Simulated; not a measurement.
**Rb3Ir: what a guessed cell relaxes into**

Where does this trial cell of Rb3Ir go when cell and atoms are let free?

Computed with an electronic-structure code (DFT PBE, scalar-relativistic, plane waves, PAW, unless a step's input says otherwise).

2 further runs of the same task are left out: 2 that didn't finish.

**1. The starting structure**

Symmetry: R-3m, No. 166, trigonal system. The conventional cell has a = 7.420 Å, b = 7.420 Å, c = 9.058 Å, α = 90.00°, β = 90.00°, γ = 120.00°. Rb (site symmetry 2/m) has 8 Rb at 3.70 to 3.71 Å and 4 Ir at 3.70 to 3.71 Å as nearest neighbours. Around Ir (site symmetry -3m) lie 12 Rb at 3.70 to 3.71 Å.

As a file:

```cif
data_structure
_symmetry_space_group_name_H-M 'P 1'
_symmetry_Int_Tables_number 1
_cell_length_a 5.2410
_cell_length_b 5.2410
_cell_length_c 5.2410
_cell_angle_alpha 90.125
_cell_angle_beta 90.125
_cell_angle_gamma 90.125
_cell_volume 143.96
loop_
_atom_site_label
_atom_site_type_symbol
_atom_site_fract_x
_atom_site_fract_y
_atom_site_fract_z
_atom_site_occupancy
Rb1 Rb 0.00000 0.50000 0.50000 1
Rb2 Rb 0.50000 0.50000 0.00000 1
Rb3 Rb 0.50000 0.00000 0.50000 1
Ir1 Ir 0.00000 0.00000 0.00000 1
```

The cell is invented: species swapped into a database cell of EuBi3 (R-3m, No. 166), with Ir on the Eu sites and Rb on the Bi sites. Its size is a rough estimate.

**2. Probe: one point on a coarse mesh**

Contents of input.yaml:

```yaml
crystal:
  lattice:
    - [3.71001921, 2.14198059, 3.01931747]
    - [-3.71001921, 2.14198059, 3.01931747]
    - [0.0, -4.28396118, 3.01931747]
  atoms:
    - { symbol: Rb, position: [0.0, 0.5, 0.5] }
    - { symbol: Rb, position: [0.5, 0.5, 0.0] }
    - { symbol: Rb, position: [0.5, 0.0, 0.5] }
    - { symbol: Ir, position: [0.0, 0.0, 0.0] }
basis:
  ecutwfc: 420
kpoints:
  mp_grid: { grid: [3, 3, 3] }
hamiltonian:
  xc: pbe
scf:
  occupations: { method: gaussian, width: 0.1 }
  lower_state_search: "off"
output:
  forces: true
  stress: true
  eigenvalues: true
```

Launch:

```bash
> dft run input.yaml --threads 1 --pin off --max-ram 2048MiB --backend cpu --events-out ev --progress --plain --runs-dir out
```

What it wrote (excerpt; [...] marks lines left out):

```text
Warning: RAYON_NUM_THREADS=1 ignored (pool sized by the plan → 1); use --threads N
[...]
Pseudopotentials: kind: paw
Pseudopotential: Rb, paw, valence charge 9, recommended cutoff 420 eV (normal), Rb.paw
Pseudopotential: Ir, paw, valence charge 17, recommended cutoff 420 eV (normal), Ir.paw
Functional definition: PBE
[...]
Crystal: 4 atoms, lattice volume = 143.963 Å³
Basis set: ecut = 420 eV, 2801 PW (Γ), exchange–correlation on 72×72×72 points (8 copies of the dense FFT grid, shifted against one another)
Bands: 27, of which v1, the nominal top of the filled ones, is band 22 counted from 1 (21 counted from 0)
Symmetry: 12 space group operations
Space group: R-3m (ITA 166), of the structure as read, at distance tolerance 5.2e-5 Å
[...]
SCF converged after 8 iterations
Free energy (F): -21733.707567 eV
[...]
E sigma→0 (E₀):  -21733.686993 eV
Entropy (-TS):   -0.041148 eV (-10.287 meV/atom)
Fermi energy:    7.259716 eV
[...]
--- Forces (eV/Å), atoms counted from 1 ---
  atom   1  Rb    -0.00000000    -0.00000000     0.00000000
  atom   2  Rb    -0.00000000     0.00000000     0.00000000
  atom   3  Rb    -0.00000000    -0.00000000     0.00000000
  atom   4  Ir     0.00000000     0.00000000     0.00000000
[...]
--- Stress (GPa, compression-positive) ---
        0.643635      -0.000000      -0.000000
       -0.000000       0.643635      -0.000000
       -0.000000      -0.000000       0.691952
  P = ⅓ Tr σ = 0.6597 GPa (6.597 kbar)
--- Band table (eV; the first three rows and the last of 6) ---
[... band rows left out ...]
[...]
```

Wall time 1.7 s (1 thread of Arm Neoverse V1, shared host); peak memory 0.33 GiB.

From the probe: pressure 0.7 GPa, largest force 0.00 eV/Å, gap on this mesh none (metal). The coarse relaxation is skipped.

**3. Spin check on a coarse mesh**

input.yaml, as its differences from that of step 2:

```diff
@@ -9,3 +9,3 @@
     - { symbol: Rb, position: [0.5, 0.0, 0.5] }
-    - { symbol: Ir, position: [0.0, 0.0, 0.0] }
+    - { symbol: Ir, position: [0.0, 0.0, 0.0], spin: 1.0 }
 basis:
@@ -23 +23,4 @@
   eigenvalues: true
+  populations: true
+magnetization:
+  spin_polarized: true
```

Launch:

```bash
> dft run input.yaml --threads 1 --pin off --max-ram 2048MiB --backend cpu --events-out ev --progress --plain --runs-dir out
```

What it wrote (excerpt; [...] marks lines left out):

```text
[...]
SCF converged after 16 iterations
Magnetization: 0.5203 μB (22.2601 up, 21.7399 down)
Absolute magnetization: 0.6173 μB (∫|ρ↑−ρ↓|, with the PAW one-centre terms)
Spin contamination: 0.0090 ħ² per cell (⟨S²⟩ above its minimum at these occupations)
[...]
       -0.000000       0.643542       0.000000
        0.000000       0.000000       0.695081
  P = ⅓ Tr σ = 0.6607 GPa (6.607 kbar)
--- Band table (eV; the first three rows and the last of 12) ---
[... band rows left out ...]
[...]
--- Löwdin populations: 4 sites ---
  site symbol       q [e]    m [muB]
     0     Rb      8.4378     0.0067
     1     Rb      8.4378     0.0067
     2     Rb      8.4378     0.0067
     3     Ir     18.0905     0.4507
  spilling = 0.013549 (of n_electrons = 44.000000)
```

It took 5.1 s on 1 thread of Arm Neoverse V1, shared host; peak memory 0.36 GiB.

By site:

```
atom  moment in the atom's sphere (μB)  Löwdin electrons
 Rb1                              0.01              8.44
 Rb2                              0.01              8.44
 Rb3                              0.01              8.44
 Ir4                              0.40             18.09
```

The Löwdin counts miss 0.60 of the 44 electrons, which the atomic orbitals do not span, so they are no charges.

The same cell is solved with trial moments on Ir. The largest site moment that stays is 0.40 μB and the cell's total 0.52 μB. The workflow keeps spin only above 0.25 μB on a site, so spin is kept from here on.

[end of part 1 of 2]
